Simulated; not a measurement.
# NbP2: pulling the crystal apart, part 2 of 2

The task, for NbP2: open the crystal across a (0 0 1) plane.

DFT PBEsol, scalar-relativistic, plane waves, PAW. Earlier steps stand in the parts before.

## (3) Next: pulling the crystal apart

The cut lies on the cell's a–b face, a (0 0 1) plane of area 14.29 Å², between layers 1.80 Å apart (P below, Nb above); the cell is 13.1 Å thick. Vector c is lengthened by d along the normal with the atoms' Cartesian places fixed: one unrelaxed cut per cell.

## (4) At d = 1.00 Å

The input, input.yaml:

```yaml
crystal:
  lattice:
    - [0.0, 3.2403848325, 0.0]
    - [-4.4090430852, 1.6201924163, -0.0091012879]
    - [1.5365968769, 0.0, 14.121831544]
  atoms:
    - { symbol: Nb, position: [0.4416295019, 0.1167409963, 0.0636243592] }
    - { symbol: Nb, position: [0.9479176538, 0.1041646923, 0.5282101572] }
    - { symbol: Nb, position: [0.0688968646, 0.8622062709, 0.7140922666] }
    - { symbol: Nb, position: [0.5626087126, 0.8747825748, 0.2495064686] }
    - { symbol: P, position: [0.149370798, 0.7012584039, 0.1094781633] }
    - { symbol: P, position: [0.65565895, 0.6886821, 0.5740639613] }
    - { symbol: P, position: [0.3611555684, 0.2776888632, 0.6682384625] }
    - { symbol: P, position: [0.8548674164, 0.2902651672, 0.2036526645] }
    - { symbol: P, position: [0.8831397549, 0.2337204902, 0.8654839905] }
    - { symbol: P, position: [0.3768516029, 0.2462967942, 0.4008981925] }
    - { symbol: P, position: [0.6399629155, 0.720074169, 0.8414042313] }
    - { symbol: P, position: [0.1336747635, 0.7326504729, 0.3768184333] }
basis:
  ecutwfc: 420
kpoints:
  mp_grid: { grid: [15, 11, 4] }
hamiltonian:
  xc: pbesol
scf:
  occupations: { method: gaussian, width: 0.15 }
output:
  forces: true
  stress: true
  eigenvalues: true
```

On the command line:

```console
$ dft run input.yaml --threads 2 --pin off --max-ram 5120MiB --backend cpu --events-out ev --progress --plain --runs-dir out
```

Output, shortened:

```text
Warning: crystal.symmetry: narrowed to the stabiliser of the k-point mesh — unitary ops 2 → 1; excluded 1 operation that carries a point of the 15×11×4 mesh (shift [0, 0, 0]) off the mesh (the run samples exactly the mesh kpoints.mp_grid names, as under crystal.symmetry.detect: false, and [...]
Warning: RAYON_NUM_THREADS=2 ignored (pool sized by the plan → 2); use --threads N
[...]
Pseudopotentials: kind: paw
Pseudopotential: Nb, paw, valence charge 13, recommended cutoff 420 eV (normal), Nb.paw
Pseudopotential: P, paw, valence charge 5, recommended cutoff 420 eV (normal), P.paw
Functional definition: PBEsol
[...]
Crystal: 12 atoms, lattice volume = 201.713 Å³
Basis set: ecut = 420 eV, 3937 PW (Γ), exchange–correlation on 48×64×192 points (8 copies of the dense FFT grid, shifted against one another)
Bands: 58, of which v1, the nominal top of the filled ones, is band 46 counted from 1 (45 counted from 0)
Symmetry: 1 space group operations
k-points: 331 of 660 (time reversal used)
[...]
SCF iter   1: F=—  HF=-23909.217642 eV  |F-HF|=—  |Δ(HF+E_count)|=         —  Δρ=6.31e-3  dr2=9.36e-2  ethr=1.77e-3  ⟨swp⟩=6.6  Hψ=82409  notcnv=0
[...]
SCF iter   8: F=-23909.208887 eV  HF=-23909.208887 eV  |F-HF|=8.39e-8  |Δ(HF+E_count)|=   1.92e-8  Δρ=2.45e-6  dr2=9.42e-8  ethr=1.09e-10  ⟨swp⟩=10.6  Hψ=79049  notcnv=0
[...]
SCF converged after 8 iterations
Free energy (F): -23909.208887 eV
[...]
E sigma→0 (E₀):  -23909.197088 eV
Entropy (-TS):   -0.023598 eV (-1.967 meV/atom)
Fermi energy:    12.094001 eV
[...]
--- Forces (eV/Å), atoms counted from 1 ---
  atom   1  Nb     0.10593991     0.00016631    -1.85341080
  atom   2  Nb     0.09064494     0.00017869    -0.04023933
  atom   3  Nb    -0.03844900    -0.00004387     0.51913811
  atom   4  Nb    -0.13763454    -0.00008300    -0.44891981
  atom   5  P     -0.31293489    -0.00011329    -0.04161537
  atom   6  P     -0.00609576    -0.00061631    -0.09094588
  atom   7  P     -0.05631763     0.00045805     0.01513738
  atom   8  P      0.14252748     0.00010155    -0.43322925
[...]
--- Stress (GPa, compression-positive) ---
       -3.067502      -0.001595      -0.043340
       -0.001595      -1.937146      -0.000412
       -0.043340      -0.000412      -7.575135
  P = ⅓ Tr σ = -4.1933 GPa (-41.933 kbar)
--- Band table (eV; the first three rows and the last of 331) ---
[...]
```

Run time: 2.3 min. Hardware: 2 threads of Arm Neoverse V2, shared host; peak memory 2.4 GiB.

## (5) Point d = 3.00 Å

The input, input.yaml:

```yaml
crystal:
  lattice:
    - [0.0, 3.2403848325, 0.0]
    - [-4.4090430852, 1.6201924163, -0.0091012879]
    - [1.5324684216, 0.0, 16.1218272829]
  atoms:
    - { symbol: Nb, position: [0.4430312528, 0.1139374943, 0.055729847] }
    - { symbol: Nb, position: [0.9595550066, 0.0808899868, 0.4626698263] }
    - { symbol: Nb, position: [0.0846295109, 0.8307409782, 0.6254876786] }
    - { symbol: Nb, position: [0.5681057572, 0.8637884856, 0.2185476992] }
    - { symbol: P, position: [0.151782785, 0.69643443, 0.0958941098] }
    - { symbol: P, position: [0.6683065387, 0.6633869226, 0.5028340892] }
    - { symbol: P, position: [0.3758779788, 0.2482440424, 0.5853234157] }
    - { symbol: P, position: [0.859354225, 0.2812915499, 0.1783834363] }
    - { symbol: P, position: [0.902207814, 0.195584372, 0.7580947132] }
    - { symbol: P, position: [0.3856840602, 0.2286318795, 0.3511547338] }
    - { symbol: P, position: [0.6585004573, 0.6829990855, 0.7370027712] }
    - { symbol: P, position: [0.1419767035, 0.716046593, 0.3300627918] }
basis:
  ecutwfc: 420
kpoints:
  mp_grid: { grid: [15, 11, 4] }
hamiltonian:
  xc: pbesol
scf:
  occupations: { method: gaussian, width: 0.15 }
output:
  forces: true
  stress: true
  eigenvalues: true
```

On the command line:

```console
$ dft run input.yaml --threads 2 --pin off --max-ram 5120MiB --backend cpu --events-out ev --progress --plain --runs-dir out
```

Output, shortened:

```text
Warning: crystal.symmetry: narrowed to the stabiliser of the k-point mesh — unitary ops 2 → 1; excluded 1 operation that carries a point of the 15×11×4 mesh (shift [0, 0, 0]) off the mesh (the run samples exactly the mesh kpoints.mp_grid names, as under crystal.symmetry.detect: false, and [...]
Warning: RAYON_NUM_THREADS=2 ignored (pool sized by the plan → 2); use --threads N
[...]
Pseudopotentials: kind: paw
Pseudopotential: Nb, paw, valence charge 13, recommended cutoff 420 eV (normal), Nb.paw
Pseudopotential: P, paw, valence charge 5, recommended cutoff 420 eV (normal), P.paw
Functional definition: PBEsol
[...]
Crystal: 12 atoms, lattice volume = 230.287 Å³
Basis set: ecut = 420 eV, 4501 PW (Γ), exchange–correlation on 48×64×240 points (8 copies of the dense FFT grid, shifted against one another)
Bands: 58, of which v1, the nominal top of the filled ones, is band 46 counted from 1 (45 counted from 0)
Symmetry: 1 space group operations
k-points: 331 of 660 (time reversal used)
[...]
SCF iter   1: F=—  HF=-23907.717136 eV  |F-HF|=—  |Δ(HF+E_count)|=         —  Δρ=2.16e-2  dr2=2.36e1  ethr=1.77e-3  ⟨swp⟩=7.4  Hψ=88065  notcnv=0
[...]
SCF iter   9: F=-23907.116809 eV  HF=-23907.116809 eV  |F-HF|=4.94e-8  |Δ(HF+E_count)|=   4.89e-8  Δρ=4.14e-6  dr2=9.48e-8  ethr=1.09e-10  ⟨swp⟩=13.4  Hψ=99520  notcnv=0
[...]
SCF converged after 9 iterations
Free energy (F): -23907.116809 eV
[...]
E sigma→0 (E₀):  -23907.080285 eV
Entropy (-TS):   -0.073047 eV (-6.087 meV/atom)
Fermi energy:    10.024599 eV
[...]
--- Forces (eV/Å), atoms counted from 1 ---
  atom   1  Nb     0.02301856    -0.00147888     1.15015250
  atom   2  Nb    -0.02099346     0.00099496    -0.16228933
  atom   3  Nb     0.10606803    -0.00056334     0.32176228
  atom   4  Nb    -0.12884264    -0.00008629    -0.68327197
  atom   5  P     -0.16371483     0.00083646    -0.22318774
  atom   6  P      0.12887612    -0.00023176    -0.03627745
  atom   7  P     -0.16614695     0.00022430    -0.11475479
  atom   8  P      0.17907949     0.00072243    -0.62368111
[...]
--- Stress (GPa, compression-positive) ---
       -4.130375      -0.005257       0.322908
       -0.005257      -2.162391       0.000746
        0.322908       0.000746      -1.653764
  P = ⅓ Tr σ = -2.6488 GPa (-26.488 kbar)
--- Band table (eV; the first three rows and the last of 331) ---
[...]
```

Run time: 3.3 min. Hardware: 2 threads of Arm Neoverse V2, shared host; peak memory 2.7 GiB.

## (6) At d = 0.50 Å

The input, input.yaml:

```yaml
crystal:
  lattice:
    - [0.0, 3.2403848325, 0.0]
    - [-4.4090430852, 1.6201924163, -0.0091012879]
    - [1.5376289907, 0.0, 13.6218326092]
  atoms:
    - { symbol: Nb, position: [0.4412147335, 0.117570533, 0.0659602902] }
    - { symbol: Nb, position: [0.9444742424, 0.1110515152, 0.5476030834] }
    - { symbol: Nb, position: [0.0642416844, 0.8715166313, 0.7403097455] }
    - { symbol: Nb, position: [0.5609821755, 0.878035649, 0.2586669524] }
    - { symbol: P, position: [0.1486571079, 0.7026857841, 0.1134975899] }
    - { symbol: P, position: [0.6519166168, 0.6961667663, 0.595140383] }
    - { symbol: P, position: [0.35679931, 0.2864013801, 0.6927724459] }
    - { symbol: P, position: [0.8535398011, 0.2929203979, 0.2111296527] }
    - { symbol: P, position: [0.8774976493, 0.2450047013, 0.8972597277] }
    - { symbol: P, position: [0.3742381404, 0.2515237191, 0.4156169346] }
    - { symbol: P, position: [0.6344777864, 0.7310444273, 0.8722958943] }
    - { symbol: P, position: [0.1312182775, 0.7375634451, 0.3906531012] }
basis:
  ecutwfc: 420
kpoints:
  mp_grid: { grid: [15, 11, 4] }
hamiltonian:
  xc: pbesol
scf:
  occupations: { method: gaussian, width: 0.15 }
output:
  forces: true
  stress: true
  eigenvalues: true
```

On the command line:

```console
$ dft run input.yaml --threads 2 --pin off --max-ram 5120MiB --backend cpu --events-out ev --progress --plain --runs-dir out
```

Output, shortened:

```text
Warning: crystal.symmetry: narrowed to the stabiliser of the k-point mesh — unitary ops 2 → 1; excluded 1 operation that carries a point of the 15×11×4 mesh (shift [0, 0, 0]) off the mesh (the run samples exactly the mesh kpoints.mp_grid names, as under crystal.symmetry.detect: false, and [...]
Warning: RAYON_NUM_THREADS=2 ignored (pool sized by the plan → 2); use --threads N
[...]
Pseudopotentials: kind: paw
Pseudopotential: Nb, paw, valence charge 13, recommended cutoff 420 eV (normal), Nb.paw
Pseudopotential: P, paw, valence charge 5, recommended cutoff 420 eV (normal), P.paw
Functional definition: PBEsol
[...]
Crystal: 12 atoms, lattice volume = 194.570 Å³
Basis set: ecut = 420 eV, 3801 PW (Γ), exchange–correlation on 48×64×192 points (8 copies of the dense FFT grid, shifted against one another)
Bands: 58, of which v1, the nominal top of the filled ones, is band 46 counted from 1 (45 counted from 0)
Symmetry: 1 space group operations
k-points: 331 of 660 (time reversal used)
[...]
SCF iter   1: F=—  HF=-23910.703921 eV  |F-HF|=—  |Δ(HF+E_count)|=         —  Δρ=6.09e-3  dr2=5.87e-2  ethr=1.77e-3  ⟨swp⟩=6.5  Hψ=82051  notcnv=0
[...]
SCF iter   7: F=-23910.700607 eV  HF=-23910.700607 eV  |F-HF|=3.34e-8  |Δ(HF+E_count)|=   1.69e-7  Δρ=3.71e-6  dr2=6.03e-8  ethr=1.09e-10  ⟨swp⟩=9.5  Hψ=86328  notcnv=0
[...]
SCF converged after 7 iterations
Free energy (F): -23910.700607 eV
[...]
E sigma→0 (E₀):  -23910.694779 eV
Entropy (-TS):   -0.011657 eV (-0.971 meV/atom)
Fermi energy:    12.716133 eV
[...]
--- Forces (eV/Å), atoms counted from 1 ---
  atom   1  Nb     0.07426688     0.00015275    -2.52455082
  atom   2  Nb     0.08183880     0.00028940    -0.00996329
  atom   3  Nb    -0.08280768    -0.00027043     0.38845185
  atom   4  Nb    -0.09054776    -0.00006795    -0.26479404
  atom   5  P     -0.19372158    -0.00018255    -0.05069373
  atom   6  P     -0.03119679    -0.00042750    -0.06869561
  atom   7  P     -0.00290694     0.00035866     0.01326765
  atom   8  P      0.08747188     0.00012072    -0.28438846
[...]
--- Stress (GPa, compression-positive) ---
       -2.202956      -0.001867       0.074156
       -0.001867      -1.606108      -0.001024
        0.074155      -0.001024      -7.343936
  P = ⅓ Tr σ = -3.7177 GPa (-37.177 kbar)
--- Band table (eV; the first three rows and the last of 331) ---
[...]
```

Run time: 2.2 min. Hardware: 2 threads of Arm Neoverse V2, shared host; peak memory 2.3 GiB.

## (7) The scan collected

All points in order; energies are free energies above the reference cell:

```csv
d (Å),energy (J/m²),traction (GPa)
0.00,0.00,0.0
0.50,1.13,34.3
1.00,2.80,29.7
3.00,5.14,2.3
```

## (8) Outcome

What follows sums up all 2 parts.

| quantity | value |
| --- | --- |
| energy at d = 3.00 Å | 5.14 J/m² |
| largest traction sampled | 34.3 GPa at d = 0.50 Å |

In words: At the widest gap sampled, 3.00 Å, the traction is still 2.3 GPa, so 5.14 J/m² is not yet the full work of separation. The traction peaks at 34.3 GPa near 0.50 Å, an estimate of the ideal strength of rigid blocks on this coarse sampling.
